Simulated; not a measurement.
# Mg vacancy in Mg

What does a Mg vacancy cost in Mg, and how do its neighbours move? It is set in a cell of 36 host atoms.

Computed with an electronic-structure code (DFT r2SCAN, scalar-relativistic, plane waves, PAW, unless a step's input says otherwise).

**Measured values to compare with.**

Magnesium, hexagonal close-packed (P6₃/mmc)

Q: What is the spacing of the hexagonal planes?
A: STEM fringes in the Mg layers of a Mg/Co multilayer give c/2 = 0.26 ± 0.01 nm, matching bulk Mg [3]. This agrees with the hexagonal close-packed structure but is too coarse to test a computed c.

Q: How stiff is it?
A: Nanoindentation of a diamond-polished polycrystal gives a Young modulus of 38 ± 2 GPa [2], below the usual 45 GPa or so.

Q: How well does it conduct?
A: At room temperature, a film on glass has a resistivity of 5.69 ± 0.06 μΩ cm, above the usual 4.4 μΩ cm or so, probably because of surface oxide or impurities [1]. Phonons and defects supply all of this, so a static, perfect crystal would show none.

Q: What do core-level spectra show?
A: XPS of an argon-sputtered film puts Mg 2p at 48.7 eV [6], a doubtful value about 1 eV below the usual one. In ball-milled Mg(B₃H₈)₂–MgH₂, a small, broad X-ray absorption peak near 1300 eV is assigned to metallic Mg at the surface [5].

Q: How does its deposition compare with sodium's?
A: In tetrahydrofuran, cyclic voltammetry places Mg deposition 0.57 V above that of Na [4], which is not a difference of standard potentials.

Sources

[1] "The highly tunable Mg-Ni-H switchable mirror system" (2005, arXiv:cond-mat/0503147)
[2] "Enhancing Magnesium Bioactivity for Biomedical Applications: Effects of Laser Texturing and Sandblasting on Surface Properties" (2024, doi:10.3390/ma17204978)
[3] "Investigation of the thermal stability of Mg/Co periodic multilayers for EUV applications" (2011, arXiv:1112.1292)
[4] "Magnesium-Sodium Hybrid Battery With High Voltage, Capacity and Cyclability" (2018, doi:10.3389/fchem.2018.00611)
[5] "Thermal Conversion of Unsolvated Mg(B3H8)2 to BH4– in the Presence of MgH2" (2021, doi:10.1021/acsaem.1c00159)
[6] "Destabilized Passivation Layer on Magnesium-Based Intermetallics as Potential Anode Active Materials for Magnesium Ion Batteries" (2019, doi:10.3389/fchem.2019.00007)

Compared below:

“Thermoelastic equation of state and melting of Mg metal at high pressure and high temperature”, 2019, arxiv:1909.00645 quotes, for a powder of Mg at 300 K: lattice constant a 3.209 ± 0.002 Å; lattice constant c 5.211 ± 0.003 Å.

The runs below are set against these values where they give the same quantity.

## Step 1: The structure to begin with

The structure is hexagonal, space group P6_3/mmc (No. 194). Conventional cell: a = 3.172 Å, b = 3.172 Å, c = 5.141 Å, α = 90.00°, β = 90.00°, γ = 120.00°. Mg (site symmetry -6m2) is surrounded by 12 Mg at 3.16 to 3.17 Å.

Structure file:

```
CELL_PARAMETERS angstrom
3.17202 0.00000 0.00000
-1.58601 2.74705 0.00000
0.00000 0.00000 5.14120
ATOMIC_POSITIONS crystal
Mg 0.33333 0.66667 0.25000
Mg 0.66667 0.33333 0.75000
```

Source of the structure: the Materials Project (structure only).

## Step 2: Probe: one point at the start

File input.yaml:

```yaml
crystal:
  lattice:
    - [3.17202329, 0.0, 0.0]
    - [-1.58601164, 2.74705275, 0.0]
    - [0.0, 0.0, 5.1412049]
  atoms:
    - { symbol: Mg, position: [0.33333333, 0.66666667, 0.25] }
    - { symbol: Mg, position: [0.66666667, 0.33333333, 0.75] }
basis:
  ecutwfc: 500
kpoints:
  mp_grid: { grid: [6, 6, 4] }
hamiltonian:
  xc: r2scan
scf:
  occupations: { method: gaussian, width: 0.1 }
output:
  forces: true
  stress: true
  eigenvalues: true
```

Launch:

```console
dft run input.yaml --threads 8 --pin off --max-ram 20480MiB --backend cpu --events-out ev --progress --plain --runs-dir out
```

Log (excerpt; [...] marks lines left out):

```text
Warning: RAYON_NUM_THREADS=8 ignored (pool sized by the plan → 8); use --threads N
[...]
Pseudopotentials: kind: paw
Pseudopotential: Mg, paw, valence charge 10, recommended cutoff 500 eV (meta_gga), Mg.paw
Functional definition: r2SCAN
[...]
Crystal: 2 atoms, lattice volume = 44.799 Å³
Basis set: ecut = 500 eV, 1105 PW (Γ), exchange–correlation on 96×96×160 points (64 copies of the dense FFT grid, shifted against one another)
Bands: 14, of which v1, the nominal top of the filled ones, is band 10 counted from 1 (9 counted from 0)
Symmetry: 24 space group operations
Space group: P63/mmc (ITA 194), of the structure as read, at distance tolerance 3.6e-5 Å
k-points: 21 of 144
[...]
SCF iter   1: F=—  HF=-3852.737197 eV  |F-HF|=—  |Δ(HF+E_count)|=         —  Δρ=7.48e-3  dr2=8.06e-3  dr2_τ=6.82e-4  ethr=1.77e-3  ⟨swp⟩=5.0  Hψ=1586  notcnv=0
[...]
SCF iter   6: F=-3852.745965 eV  HF=-3852.745965 eV  |F-HF|=1.46e-11  |Δ(HF+E_count)|=   7.34e-9  Δρ=4.33e-7  dr2=6.56e-11  dr2_τ=2.09e-12  ethr=1.14e-11  ⟨swp⟩=1.8  Hψ=907  notcnv=0
[...]
SCF converged after 6 iterations
Free energy (F): -3852.745965 eV
[...]
E sigma→0 (E₀):  -3852.742779 eV
Entropy (-TS):   -0.006372 eV (-3.186 meV/atom)
Fermi energy:    5.668993 eV
[...]
--- Forces (eV/Å), atoms counted from 1 ---
  atom   1  Mg     0.00000000     0.00000000     0.00000000
  atom   2  Mg    -0.00000000    -0.00000000     0.00000000
[...]
--- Stress (GPa, compression-positive) ---
        0.095845       0.000000       0.000000
        0.000000       0.095845       0.000000
        0.000000       0.000000       1.155754
  P = ⅓ Tr σ = 0.4491 GPa (4.491 kbar)
--- Band table (eV; the first three rows and the last of 21) ---
  k-point 0: bands = ["-73.0907", "-73.0872", "-38.2076", "-38.1748", "-38.1748", "-38.1693", "-38.1691", "-38.1691", "-1.6304", "3.9358", "4.6973", "17.6707", "17.6707", "17.9031"]
[...]
```

Run time: 1.4 s. Hardware: 8 threads of Intel Xeon at 2.10GHz (Emerald Rapids), shared host; peak memory 0.41 GiB.

From the probe: pressure 0.4 GPa, largest force 0.00 eV/Å, gap on this mesh none (metal). The gap decides the next run's mesh: 18×18×8 points.

## Step 3: The relaxation

Changes to input.yaml since step 2:

```diff
@@ -11,3 +11,3 @@
 kpoints:
-  mp_grid: { grid: [6, 6, 4] }
+  mp_grid: { grid: [18, 18, 8] }
 hamiltonian:
@@ -20 +20,6 @@
   eigenvalues: true
+relax:
+  adjacent_minimum: "off"
+  f_tol: 0.005
+  max_steps: 80
+  cell: { stress_tol: 0.05 }
```

Launch:

```console
dft run input.yaml --threads 8 --pin off --max-ram 20480MiB --backend cpu --events-out ev --progress --plain --runs-dir out
```

Log (excerpt; [...] marks lines left out):

```text
Warning: RAYON_NUM_THREADS=8 ignored (pool sized by the plan → 8); use --threads N
[...]
[... 3 set-up lines as earlier in the session ...]
[...]
Crystal: 2 atoms, lattice volume = 44.799 Å³
Basis set: ecut = 500 eV, 1105 PW (Γ), exchange–correlation on 96×96×160 points (64 copies of the dense FFT grid, shifted against one another)
Bands: 14, of which v1, the nominal top of the filled ones, is band 10 counted from 1 (9 counted from 0)
[... 2 set-up lines as earlier in the session ...]
k-points: 185 of 2592
[...]
SCF iter   1: F=—  HF=-3852.807280 eV  |F-HF|=—  |Δ(HF+E_count)|=         —  Δρ=7.50e-3  dr2=8.12e-3  dr2_τ=6.73e-4  ethr=1.77e-3  ⟨swp⟩=5.0  Hψ=13985  notcnv=0
[...]
  atom   2  Mg    -0.00000000     0.00000000    -0.00000000
[...]
--- Stress (GPa, compression-positive) ---
       -0.005560       0.000000       0.000000
        0.000000      -0.005560       0.000000
        0.000000       0.000000       0.020263
  P = ⅓ Tr σ = 0.0030 GPa (0.030 kbar)
--- Band table (eV; the first three rows and the last of 185) ---
  k-point 0: bands = ["-73.1612", "-73.1577", "-38.2780", "-38.2460", "-38.2460", "-38.2401", "-38.2401", "-38.2396", "-1.6563", "3.9504", "4.7377", "17.4558", "17.4558", "17.6462"]
[...]
--- Relaxed structure (3 steps of the walk, 3 accepted, 1 SCFs on fresh bases) ---
  F+E_penalty+E_count = -3852.81700398 eV   max|allowed force component| = 2.776e-17 eV/Å   (the final SCF, on the basis selected at the relaxed cell)
  cell:  # Å, volume = 45.1127 Å³
    - [3.1902622275090855, -2.9033500502734712e-9, 0.0]
    - [-1.5951311112401683, 2.7628481352084733, 0.0]
    - [0.0, 0.0, 5.1181751306294885]
  atoms:
    - { symbol: Mg, position: [0.3333333333333333, 0.6666666666666665, 0.25] }
    - { symbol: Mg, position: [0.6666666666666666, 0.3333333333333333, 0.7500000000000001] }
```

Run time: 9.7 s. Hardware: 8 threads of Intel Xeon at 2.10GHz (Emerald Rapids), shared host; peak memory 0.6 GiB.

Step by step:

```csv
step,energy from step 1 (eV/cell),largest force component (eV/Å),pressure (GPa),volume (Å³)
1,0.0000,0.0000,0.28,44.80
2,-0.0008,0.0000,0.03,45.08
3,-0.0009,0.0000,0.00,45.11
4,-0.0009,0.0000,0.00,45.11
```

Step 1 is the start. Step 4 repeats the geometry before it on a plane-wave basis chosen anew for that cell, so its energy need not be comparable with the rows above.

|  | before | after | change |
| --- | --- | --- | --- |
| a (Å) | 3.172 | 3.190 | +0.6 % |
| b (Å) | 3.172 | 3.190 | +0.6 % |
| c (Å) | 5.141 | 5.118 | -0.4 % |
| volume (Å³/atom) | 22.40 | 22.56 | +0.7 % |
| shortest distance (Å) | 3.156 | 3.153 | -0.1 % |
| space group (0.01 Å) | P6_3/mmc | P6_3/mmc | same |

The run keeps the 24 symmetry operations of the start, so it could not have lowered the symmetry.

## Step 4: The perfect supercell

File input.yaml:

```yaml
crystal:
  lattice:
    - [4.7853933337, -8.2885444056, 0.0]
    - [-9.5707866825, 8.7e-09, 0.0]
    - [0.0, 0.0, -10.2363502613]
  atoms:
    - { symbol: Mg, position: [0.4444444444, 0.5555555556, 0.375] }
    - { symbol: Mg, position: [0.4444444444, 0.5555555556, 0.875] }
    - { symbol: Mg, position: [0.1111111111, 0.5555555556, 0.375] }
    - { symbol: Mg, position: [0.1111111111, 0.5555555556, 0.875] }
    - { symbol: Mg, position: [0.7777777778, 0.5555555556, 0.375] }
    - { symbol: Mg, position: [0.7777777778, 0.5555555556, 0.875] }
    - { symbol: Mg, position: [0.4444444444, 0.2222222222, 0.375] }
    - { symbol: Mg, position: [0.4444444444, 0.2222222222, 0.875] }
    - { symbol: Mg, position: [0.1111111111, 0.2222222222, 0.375] }
    - { symbol: Mg, position: [0.1111111111, 0.2222222222, 0.875] }
    - { symbol: Mg, position: [0.7777777778, 0.2222222222, 0.375] }
    - { symbol: Mg, position: [0.7777777778, 0.2222222222, 0.875] }
    - { symbol: Mg, position: [0.4444444444, 0.8888888889, 0.375] }
    - { symbol: Mg, position: [0.4444444444, 0.8888888889, 0.875] }
    - { symbol: Mg, position: [0.1111111111, 0.8888888889, 0.375] }
    - { symbol: Mg, position: [0.1111111111, 0.8888888889, 0.875] }
    - { symbol: Mg, position: [0.7777777778, 0.8888888889, 0.375] }
    - { symbol: Mg, position: [0.7777777778, 0.8888888889, 0.875] }
    - { symbol: Mg, position: [0.5555555556, 0.4444444444, 0.125] }
    - { symbol: Mg, position: [0.5555555556, 0.4444444444, 0.625] }
    - { symbol: Mg, position: [0.2222222222, 0.4444444444, 0.125] }
    - { symbol: Mg, position: [0.2222222222, 0.4444444444, 0.625] }
    - { symbol: Mg, position: [0.8888888889, 0.4444444444, 0.125] }
    - { symbol: Mg, position: [0.8888888889, 0.4444444444, 0.625] }
    - { symbol: Mg, position: [0.5555555556, 0.1111111111, 0.125] }
    - { symbol: Mg, position: [0.5555555556, 0.1111111111, 0.625] }
    - { symbol: Mg, position: [0.2222222222, 0.1111111111, 0.125] }
    - { symbol: Mg, position: [0.2222222222, 0.1111111111, 0.625] }
    - { symbol: Mg, position: [0.8888888889, 0.1111111111, 0.125] }
    - { symbol: Mg, position: [0.8888888889, 0.1111111111, 0.625] }
    - { symbol: Mg, position: [0.5555555556, 0.7777777778, 0.125] }
    - { symbol: Mg, position: [0.5555555556, 0.7777777778, 0.625] }
    - { symbol: Mg, position: [0.2222222222, 0.7777777778, 0.125] }
    - { symbol: Mg, position: [0.2222222222, 0.7777777778, 0.625] }
    - { symbol: Mg, position: [0.8888888889, 0.7777777778, 0.125] }
    - { symbol: Mg, position: [0.8888888889, 0.7777777778, 0.625] }
basis:
  ecutwfc: 500
  xc_grid: 3
kpoints:
  mp_grid: { grid: [3, 3, 3], shift: [0.0, 0.0, 0.0] }
hamiltonian:
  xc: r2scan
scf:
  occupations: { method: gaussian, width: 0.1 }
output:
  forces: true
  stress: true
  eigenvalues: true
  write_density: true
  write_potential: true
  elf: true
  volumetric_format: npy
```

Launch:

```console
dft run input.yaml --threads 8 --pin off --max-ram 20480MiB --backend cpu --events-out ev --progress --plain --runs-dir out
```

Log (excerpt; [...] marks lines left out):

```text
Warning: RAYON_NUM_THREADS=8 ignored (pool sized by the plan → 8); use --threads N
[...]
[... 3 set-up lines as earlier in the session ...]
[...]
Crystal: 36 atoms, lattice volume = 812.028 Å³
Basis set: ecut = 500 eV, 20683 PW (Γ), exchange–correlation on 216×216×225 points (27 copies of the dense FFT grid, shifted against one another)
Bands: 216, of which v1, the nominal top of the filled ones, is band 180 counted from 1 (179 counted from 0)
Symmetry: 432 space group operations
Space group: P63/mmc (ITA 194), of the structure as read, at distance tolerance 9.3e-5 Å
k-points: 6 of 27
[...]
SCF iter   1: F=—  HF=-69350.313334 eV  |F-HF|=—  |Δ(HF+E_count)|=         —  Δρ=7.41e-3  dr2=1.46e-1  dr2_τ=1.20e-2  ethr=1.77e-3  ⟨swp⟩=7.7  Hψ=5113  notcnv=0  defer=11
[...]
SCF iter   7: F=-69350.475618 eV  HF=-69350.475618 eV  |F-HF|=2.81e-9  |Δ(HF+E_count)|=   7.10e-8  Δρ=1.40e-6  dr2=2.25e-8  dr2_τ=2.00e-10  ethr=2.78e-11  ⟨swp⟩=17.0  Hψ=8704  notcnv=0
[...]
SCF converged after 7 iterations
Free energy (F): -69350.475618 eV
[...]
E sigma→0 (E₀):  -69350.421351 eV
Entropy (-TS):   -0.108534 eV (-3.015 meV/atom)
Fermi energy:    5.642411 eV
[...]
--- Forces (eV/Å), atoms counted from 1 ---
  atom   1  Mg    -0.00000000    -0.00000000    -0.00000000
  atom   2  Mg    -0.00000000    -0.00000000     0.00000000
  atom   3  Mg    -0.00000000    -0.00000000     0.00000000
  atom   4  Mg    -0.00000000    -0.00000000     0.00000000
  atom   5  Mg    -0.00000000    -0.00000000     0.00000000
  atom   6  Mg    -0.00000000    -0.00000000    -0.00000000
  atom   7  Mg    -0.00000000    -0.00000000     0.00000000
  atom   8  Mg    -0.00000000    -0.00000000     0.00000000
[...]
--- Stress (GPa, compression-positive) ---
       -0.005475       0.000000       0.000000
       -0.000000      -0.005475       0.000000
        0.000000       0.000000       0.093856
  P = ⅓ Tr σ = 0.0276 GPa (0.276 kbar)
--- Band table (eV; the first three rows and the last of 6) ---
[...]
```

Run time: 46 s. Hardware: 8 threads of Intel Xeon at 2.10GHz (Emerald Rapids), shared host; peak memory 5.8 GiB.

Density in a lattice plane of the grid's cell (edges 9.57 and 9.57 Å, at 0.125 of the third edge), which holds Mg.

Ten even steps from '0' (0.09 e/Å³) to '9' (25.36 e/Å³):
```
000000000000000000000000
000000000000000000000000
000000000000000000000000
000005700000057000000570
000027200000272000002720
000000000000000000000000
000000000000000000000000
000000000000000000000000
000000000000000000000000
000000200000002000000020
000008700000087000000870
000014000000140000001400
000000000000000000000000
000000000000000000000000
000000000000000000000000
000000000000000000000000
000002500000025000000250
000019500000195000001950
000001000000010000000100
000000000000000000000000
```
Columns run along the first of these edges and rows up along the second, over one cell in 24 and 20 even steps from the bottom left corner. Atoms in the plane (fractional): Mg at (0.56, 0.44), Mg at (0.22, 0.44), Mg at (0.89, 0.44), Mg at (0.56, 0.11), Mg at (0.22, 0.11), Mg at (0.89, 0.11), Mg at (0.56, 0.78), Mg at (0.22, 0.78), Mg at (0.89, 0.78).

ELF in the same plane.

Ten even steps from ' ' (0.03) to '@' (0.70):
```
**##%%####%%##****##%%####%%##****##%%####%%##**
..##@@@@@@==    ..##@@@@@@==    ..##@@@@@@==    
  **@@%%....==::  **@@%%....==::  **@@%%....==::
  ##%%..--======  ##%%..--======  ##%%..--======
--##--  **--**  --##--  **--**  --##--  **--**  
****..  ----  --****..  ----  --****..  ----  --
**##++....--******##++....--******##++....--****
++##@@@@@@%%**==++##@@@@@@%%**==++##@@@@@@%%**==
  **@@@@##..      **@@@@##..      **@@@@##..    
  **@@**  ==**==  **@@**  ==**==  **@@**  ==**==
  ##**  ++--==--  ##**  ++--==--  ##**  ++--==--
++##::  **++==  ++##::  **++==  ++##::  **++==  
****::  ..    ++****::  ..    ++****::  ..    ++
**##**====**##****##**====**##****##**====**##**
--##@@@@@@##--..--##@@@@@@##--..--##@@@@@@##--..
  **@@@@==  ....  **@@@@==  ....  **@@@@==  ....
  ##@@--..++++++  ##@@--..++++++  ##@@--..++++++
..##++  **--++::..##++  **--++::..##++  **--++::
****..  ++++....****..  ++++....****..  ++++....
****--      --******--      --******--      --**
```
Columns run along the first of these edges and rows up along the second, over one cell in 24 and 20 even steps from the bottom left corner. Atoms in the plane (fractional): Mg at (0.56, 0.44), Mg at (0.22, 0.44), Mg at (0.89, 0.44), Mg at (0.56, 0.11), Mg at (0.22, 0.11), Mg at (0.89, 0.11), Mg at (0.56, 0.78), Mg at (0.22, 0.78), Mg at (0.89, 0.78).

Both are smooth fields of the valence electrons: close to the nuclei they are not physical.

Maxima of ELF outside the ion cores: 0.71 between the atoms, 1.8 Å from Mg.

The supercell's rows, in vectors of the relaxed cell: 0 -3 0; -3 0 0; 0 0 -2.

## Step 5: Making the defect

The atom at (0.444, 0.556, 0.375) of the supercell is taken out. The other atoms start on their ideal sites. Its neighbours are 6 Mg at 3.15 Å, 6 Mg at 3.19 Å.

## Step 6: Relaxation at the host's cell

Changes to input.yaml since step 4:

```diff
@@ -6,3 +6,2 @@
   atoms:
-    - { symbol: Mg, position: [0.4444444444, 0.5555555556, 0.375] }
     - { symbol: Mg, position: [0.4444444444, 0.5555555556, 0.875] }
@@ -53,3 +52,3 @@
   forces: true
-  stress: true
+  stress: false
   eigenvalues: true
@@ -59 +58,5 @@
   volumetric_format: npy
+relax:
+  adjacent_minimum: "off"
+  f_tol: 0.025
+  max_steps: 45
```

Launch:

```console
dft run input.yaml --threads 8 --pin off --max-ram 20480MiB --backend cpu --events-out ev --progress --plain --runs-dir out
```

Log (excerpt; [...] marks lines left out):

```text
Warning: RAYON_NUM_THREADS=8 ignored (pool sized by the plan → 8); use --threads N
[...]
[... 3 set-up lines as earlier in the session ...]
[...]
Crystal: 35 atoms, lattice volume = 812.028 Å³
Basis set: ecut = 500 eV, 20683 PW (Γ), exchange–correlation on 216×216×225 points (27 copies of the dense FFT grid, shifted against one another)
Bands: 210, of which v1, the nominal top of the filled ones, is band 175 counted from 1 (174 counted from 0)
Symmetry: 12 space group operations
Space group: P-6m2 (ITA 187), of the structure as read, at distance tolerance 9.3e-5 Å
k-points: 6 of 27 (time reversal used)
[...]
SCF iter   1: F=—  HF=-67422.848079 eV  |F-HF|=—  |Δ(HF+E_count)|=         —  Δρ=7.37e-3  dr2=2.60e-1  dr2_τ=1.12e-2  ethr=1.77e-3  ⟨swp⟩=8.3  Hψ=5083  notcnv=0  defer=13
[...]
SCF iter   2: F=-67422.990299 eV  HF=-67422.990299 eV  |F-HF|=1.88e-8  |Δ(HF+E_count)|=  2.91e-10  Δρ=1.43e-6  dr2=6.86e-8  dr2_τ=5.36e-11  ethr=2.73e-11  ⟨swp⟩=7.2  Hψ=5798  notcnv=0
[...]
SCF converged after 2 iterations
Free energy (F): -67422.990299 eV
[...]
E sigma→0 (E₀):  -67422.935140 eV
Entropy (-TS):   -0.110318 eV (-3.152 meV/atom)
Fermi energy:    5.466743 eV
[...]
--- Forces (eV/Å), atoms counted from 1 ---
  atom   1  Mg    -0.00000000    -0.00000000     0.00000000
  atom   2  Mg    -0.00106188     0.00615694     0.00000000
  atom   3  Mg     0.00391353     0.00052005     0.00000000
  atom   4  Mg     0.00480112    -0.00399808     0.00000000
  atom   5  Mg     0.00240715     0.00312919     0.00000000
  atom   6  Mg     0.00586300    -0.00215885    -0.00000000
  atom   7  Mg    -0.00150639    -0.00364925     0.00000000
  atom   8  Mg     0.00106188     0.00615694     0.00000000
[...]
--- Band table (eV; the first three rows and the last of 6) ---
[...]
```

(Continued in part 2 of 2.)
